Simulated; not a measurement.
# MoRu (P-6m2): notebook

One crystal, MoRu, is run at these levels: PBEsol; tasks: relaxation of cell and atoms.

Program: an electronic-structure code. These are calculated values, not measurements. Logs are shortened: lines on timing, memory, paths and dates and some standing lists are left out, and cuts for length are marked.

## 1. Starting point

Symmetry: P-6m2, No. 187, hexagonal system. Conventional cell: a = 2.777 Å, b = 2.777 Å, c = 4.464 Å, α = 90.00°, β = 90.00°, γ = 120.00°. Ru (site symmetry -6m2) has 6 Mo at 2.75 Å and 6 Ru at 2.78 Å as nearest neighbours. Mo (site symmetry -6m2) has 6 Ru at 2.75 Å and 6 Mo at 2.78 Å as nearest neighbours.

The cell comes from a database or a generator and needn't be the stable form of this composition.

## 2. Relaxation of cell and atoms, PBEsol, target pressure 5 GPa, at which the enthalpy is minimised

The input, input.yaml:

```yaml
crystal:
  lattice:
    - [2.777414796, 0.0, 0.0]
    - [-1.388707398, 2.4053117702, 0.0]
    - [0.0, 0.0, 4.463707]
  atoms:
    - { symbol: Ru, position: [0.3333333333, 0.6666666667, 0.5] }
    - { symbol: Mo, position: [0.6666666667, 0.3333333333, 0.0] }
hamiltonian:
  xc: pbesol
  pseudopotentials: { kind: paw }
kpoints:
  mp_grid: { grid: [11, 11, 6] }
scf:
  occupations: { method: fermi_dirac, width: 0.05 }
output:
  forces: true
  stress: true
  eigenvalues: true
relax:
  f_tol: 0.01
  max_steps: 40
  cell: { stress_tol: 0.05, p_target: 5.0 }
```

Potentials or basis: built-in PAW.

Started as:

```console
dft run input.yaml --threads 2 --pin off --max-ram 5632MiB --backend cpu --events-out ev --progress --plain --runs-dir out
```

Standard output:

```text
Warning: RAYON_NUM_THREADS=2 ignored (pool sized by the plan → 2); use --threads N
Engine: dft, aarch64-unknown-linux-gnu
Pseudopotentials: kind: paw
Pseudopotential: Ru, paw, valence charge 16, recommended cutoff 420 eV (normal), Ru.paw
Pseudopotential: Mo, paw, valence charge 14, recommended cutoff 420 eV (normal), Mo.paw
Functional definition: PBEsol
  exchange = pbesol_x
  correlation = pbesol_c
Crystal: 2 atoms, lattice volume = 29.820 Å³
Basis set: ecut = 420 eV, 579 PW (Γ), exchange–correlation on 40×40×60 points (8 copies of the dense FFT grid, shifted against one another)
Bands: 19, of which v1, the nominal top of the filled ones, is band 15 counted from 1 (14 counted from 0)
Symmetry: 12 space group operations
Space group: P-6m2 (ITA 187), of the structure as read, at distance tolerance 3.1e-5 Å
k-points: 64 of 726 (time reversal used)
Non-local potential: Ru, projectors of the file, l = 0: 3, l = 1: 2, l = 2: 2, l = 3: 1
Non-local potential: Mo, projectors of the file, l = 0: 3, l = 1: 2, l = 2: 2, l = 3: 1
PAW form: soft (Blöchl's): semilocal exchange-correlation on the pseudo side does not see the compensation charge
PAW frozen core: Ru, regenerated for the run's functional, and the local potential with it (the file was generated under x = pbe(κ = 0.804, μ = 0.2195149727645171), c = pbe(β = 0.06672455060314922))
PAW frozen core: Mo, regenerated for the run's functional, and the local potential with it (the file was generated under x = pbe(κ = 0.804, μ = 0.2195149727645171), c = pbe(β = 0.06672455060314922))
PAW one-centre angular grid: Ru, 590 points (default); XC on 64 Gauss nodes
PAW one-centre angular grid: Mo, 590 points (default); XC on 64 Gauss nodes
Initial density: superposition of atomic densities (neutral atoms: chi_scale 0, normalization atom), corrected by the library's trained network
Initial wavefunctions: pseudopotential atomic-orbital guess
Functional: x = pbesol(κ = 0.804, μ = 0.12345679012345678), c = pbesol(β = 0.046)
SCF iter   1: F=—  HF=-10713.797411 eV  |F-HF|=—  |Δ(HF+E_count)|=         —  Δρ=1.03e-2  dr2=2.84e-2  ethr=1.77e-3  ⟨swp⟩=5.2  Hψ=5068  notcnv=0
preconditioner: auto → none  [metal: Δε(μ)=0.024 eV  Ē_g=4.954 eV  σ=0.050 eV  W_gap=0.12  n_scr=8 (ndim 8)  ℏωp=25.4 eV  f_vac=0.000  D(μ)=2.38/eV (n_scr^D=22)  sad-step TF]
SCF iter   2: F=—  HF=-10713.796312 eV  |F-HF|=—  |Δ(HF+E_count)|=   1.10e-3  Δρ=6.34e-3  dr2=1.85e-2  ethr=9.47e-5  ⟨swp⟩=1.6  Hψ=1796  notcnv=0
SCF iter   3: F=—  HF=-10713.794776 eV  |F-HF|=—  |Δ(HF+E_count)|=   1.54e-3  Δρ=7.97e-4  dr2=1.47e-4  ethr=6.17e-5  ⟨swp⟩=1.0  Hψ=1215  notcnv=0
SCF iter   4: F=—  HF=-10713.794767 eV  |F-HF|=—  |Δ(HF+E_count)|=   8.97e-6  Δρ=3.03e-4  dr2=3.10e-5  ethr=4.92e-7  ⟨swp⟩=2.2  Hψ=2202  notcnv=0
[... 66 lines left out ...]
SCF iter   4: F=—  HF=-10713.832545 eV  |F-HF|=—  |Δ(HF+E_count)|=  6.08e-10  Δρ=1.48e-6  dr2=1.36e-10  ethr=1.51e-11  ⟨swp⟩=2.0  Hψ=2185  notcnv=0
iter 5 did not close the SCF: its close was put off for the readings that it lacked (scf_convergence_deferred on its scf_iter line)
SCF iter   5: F=-10713.832545 eV  HF=-10713.832545 eV  |F-HF|=1.46e-11  |Δ(HF+E_count)|=  8.73e-11  Δρ=2.33e-7  dr2=1.43e-11  ethr=1.00e-12  ⟨swp⟩=1.0  Hψ=1216  notcnv=0
SCF iter   6: F=-10713.832545 eV  HF=-10713.832545 eV  |F-HF|=0.00e0  |Δ(HF+E_count)|=  3.64e-12  Δρ=1.87e-8  dr2=4.78e-14  ethr=1.00e-12  ⟨swp⟩=4.0  Hψ=5046  notcnv=0
SCF 6 converged in 6 iterations: F = -10713.832545 eV  dr2 = 4.78e-14
relax step   6: F+E_penalty+E_count = -10713.83254531 eV  Δ(F+E_penalty+E_count) = +3.889e-4 eV  max|allowed force component| = 1.446e-17 eV/Å  Δτ_max = 0.0000 Å  P = +5.014 GPa  Ω = 28.172 Å³  stress off target by 2.21e-2 GPa  SCF on the basis re-selected at this cell (its energy is not comparable with the rows above)  (6 SCF iters)
basis re-selected at this cell: Δ(F+E_penalty+E_count) = +3.889e-4 eV, ΔP = +0.014 GPa vs the last step (what re-selecting the basis moved, of the pressure what is left beyond the Pulay correction that the steps carried, after the strain that the cell walked since its last selection, with what the two solves' SCF thresholds leave and, on support functions, any second-order correction that the steps lacked; it is no measure of the basis error at this ecutwfc). This SCF's stress stands 2.21e-2 GPa from its target on what of the cell is left free (relax.cell.stress_tol is 5.00e-2 GPa) and its largest allowed force component is 1.45e-17 eV/Å (relax.f_tol is 1.00e-2 eV/Å): within both
SCF converged after 6 iterations
Free energy (F): -10713.832545 eV
Harris-Foulkes:  -10713.832545 eV  (|F-HF|=0.00e0)
Internal energy: -10713.813813 eV  (E = F + TS)
E sigma→0 (E₀):  -10713.823179 eV
Entropy (-TS):   -0.018733 eV (-9.366 meV/atom)
Fermi energy:    22.610408 eV
--- Per-component energies (eV) ---
  E_band       = -87.566307
  E_kinetic    = 959.090616
  E_local      = -2031.328538  (includes V_loc(G=0)·N_el)
  E_nonlocal   = 490.182652
  E_hartree    = 665.832368
  E_xc         = -373.163687
  E_vxc        = -468.868959  (∫ρ·V_xc dr)
  E_paw        = -6543.729375  (= ΣΔE_a)
  E_vpaw       = -368.306652  (= ΣTr[D̂ρ^β])
  E_aug_tail   = -0.000159  (compensation charges beyond the density's cutoff)
  E_ewald      = -3881.160285
  E_core_change = 0.462595  (= ΣΔE_core)
  E_smearing   = -0.018733  (= −TS)
  E_closure    = 0.000000  (closes the sum)
  Σ components = -10713.832545   (vs F -10713.832545, Δ=0.00e0)
--- Forces (eV/Å), atoms counted from 1 ---
  atom   1  Ru    -0.00000000    -0.00000000     0.00000000
  atom   2  Mo     0.00000000     0.00000000    -0.00000000
  max |Σ_I F_I| component: 8.10e-18 eV/Å
--- Stress (GPa, compression-positive) ---
        5.022144       0.000000       0.000000
        0.000000       5.022144      -0.000000
        0.000000      -0.000000       4.998868
  P = ⅓ Tr σ = 5.0144 GPa (50.144 kbar)
--- Band table (eV; the first three rows and the last of 64) ---
  k-point 0: bands = ["-49.8183", "-37.9754", "-19.8839", "-19.4856", "-19.4856", "-12.0944", "-11.3156", "-11.3156", "15.2485", "17.1163", "20.6649", "20.6649", "21.1877", "22.1908", "22.1908", "22.2647", "22.2647", "24.4550", "25.7358"]
  k-point 1: bands = ["-49.8182", "-37.9765", "-19.8705", "-19.4854", "-19.4854", "-12.1197", "-11.3161", "-11.3161", "15.5599", "17.2169", "20.5762", "20.5762", "21.0134", "21.7632", "21.7632", "22.8543", "22.8543", "23.6141", "25.7598"]
  k-point 2: bands = ["-49.8179", "-37.9788", "-19.8435", "-19.4850", "-19.4850", "-12.1704", "-11.3171", "-11.3171", "16.3615", "17.4200", "20.4680", "20.4680", "20.6252", "21.3707", "21.3707", "22.0224", "23.6102", "23.6102", "25.6886"]
  k-point 63: bands = ["-49.7099", "-37.7225", "-20.0387", "-19.9010", "-19.7401", "-12.3965", "-12.1360", "-11.9070", "18.4492", "18.4822", "19.2654", "19.4919", "20.4459", "21.2685", "22.5738", "22.9743", "24.9229", "26.0335", "30.7363"]
--- Relaxed structure (5 steps of the walk, 4 accepted, 1 SCFs on fresh bases) ---
  F+E_penalty+E_count = -10713.83254531 eV   max|allowed force component| = 1.446e-17 eV/Å   (the final SCF, on the basis selected at the relaxed cell)
  cell:  # Å, volume = 28.1718 Å³
    - [2.7309312681543823, 7.359822579181347e-33, 2.2999445559941715e-34]
    - [-1.3654656340771911, 2.3650558542109477, -1.7612919554898535e-18]
    - [3.6963433149962646e-34, -3.268553926436817e-18, 4.361769648637547]
  atoms:
    - { symbol: Ru, position: [0.33333333333333337, 0.6666666666666667, 0.5000000000000001] }
    - { symbol: Mo, position: [0.6666666666666666, 0.3333333333333333, -4.092601131822876e-34] }
```

Wall time 11 s (2 threads of Arm Neoverse V2, shared host); peak memory 0.34 GiB.

Results:

- Free energy: -10713.8325 eV
- Relaxed volume: 14.09 Å³/atom
- Relaxed cell: a = 2.731 Å, b = 2.731 Å, c = 4.362 Å, α = 90.00°, β = 90.00°, γ = 120.00°
- Space group after relaxing (to 0.05 Å): P-6m2 (No. 187)
- Energy change on relaxing (the enthalpy is what falls): -18.9 meV/atom
- Ionic steps: 5
- Pressure after relaxing: 5.0 GPa
- Band gap on the k mesh: none (metal or under the smearing width)

Step by step:
```tsv
step	energy change (eV)	largest force (eV/Å)	volume (Å³)
1	0.0000	0.0000	29.82
2	-0.0430	0.0000	28.38
3	-0.0374	0.0000	28.15
4	-0.0382	0.0000	28.17
5	-0.0378	0.0000	28.17
```

Final structure:
```
Ru Mo
1.0
     2.73093    0.00000    0.00000
    -1.36547    2.36506    0.00000
     0.00000    0.00000    4.36177
Ru Mo
1 1
Cartesian
  0.0000 1.5767 2.1809
  1.3655 0.7884 0.0000
```

Caveat: the plane-wave basis is chosen anew once the cell has moved, so the energies of steps on either side of that aren't comparable; the PAW data sets come from PBE, with cores solved anew for the run's functional, which leaves a small shift of forces and pressure.

## 3. Relaxation of cell and atoms, PBEsol, target pressure 10 GPa, at which the enthalpy is minimised

input.yaml: that of step 2 with these lines changed.

```diff
@@ -22,2 +22,2 @@
   max_steps: 40
-  cell: { stress_tol: 0.05, p_target: 5.0 }
+  cell: { stress_tol: 0.05, p_target: 10.0 }
```

Potentials or basis: built-in PAW.

Started as:

```console
dft run input.yaml --threads 2 --pin off --max-ram 5632MiB --backend cpu --events-out ev --progress --plain --runs-dir out
```

It took 9.5 s on 2 threads of Arm Neoverse V2, shared host; peak memory 0.34 GiB.

Results (log left out):

- Free energy: -10713.8133 eV
- Relaxed volume: 13.88 Å³/atom
- Relaxed cell: a = 2.717 Å, b = 2.717 Å, c = 4.341 Å, α = 90.00°, β = 90.00°, γ = 120.00°
- Space group after relaxing (to 0.05 Å): P-6m2 (No. 187)
- Energy change on relaxing (the enthalpy is what falls): -9.2 meV/atom
- Ionic steps: 4
- Pressure after relaxing: 10.0 GPa
- Band gap on the k mesh: none (metal or under the smearing width)

Step by step:
| step | energy change (eV) | largest force (eV/Å) | volume (Å³) |
| --- | --- | --- | --- |
| 1 | 0.0000 | 0.0000 | 29.82 |
| 2 | -0.0307 | 0.0000 | 27.98 |
| 3 | -0.0190 | 0.0000 | 27.76 |
| 4 | -0.0185 | 0.0000 | 27.76 |

Final structure:
```
Ru Mo
1.0
     2.71723    0.00000    0.00000
    -1.35862    2.35319    0.00000
     0.00000    0.00000    4.34110
Ru Mo
1 1
Direct
  0.33333 0.66667 0.50000
  0.66667 0.33333 0.00000
```

Levels at points of the mesh, in eV from the Fermi level:
| k point | band 11 | band 12 | band 13 | band 14 | band 15 | band 16 | band 17 | band 18 | band 19 |
| --- | --- | --- | --- | --- | --- | --- | --- | --- | --- |
| (0.00, 0.00, 0.00) | -1.99 | -1.99 | -1.46 | -0.43 | -0.43 | -0.36 | -0.36 | 1.89 | 3.18 |
| (0.00, 0.00, -0.50) | -2.25 | -2.22 | -2.22 | -1.46 | -1.45 | -1.45 | 1.45 | 1.45 | 2.99 |

Caveat: the plane-wave basis is chosen anew once the cell has moved, so the energies of steps on either side of that aren't comparable; the PAW data sets come from PBE, with cores solved anew for the run's functional, which leaves a small shift of forces and pressure.
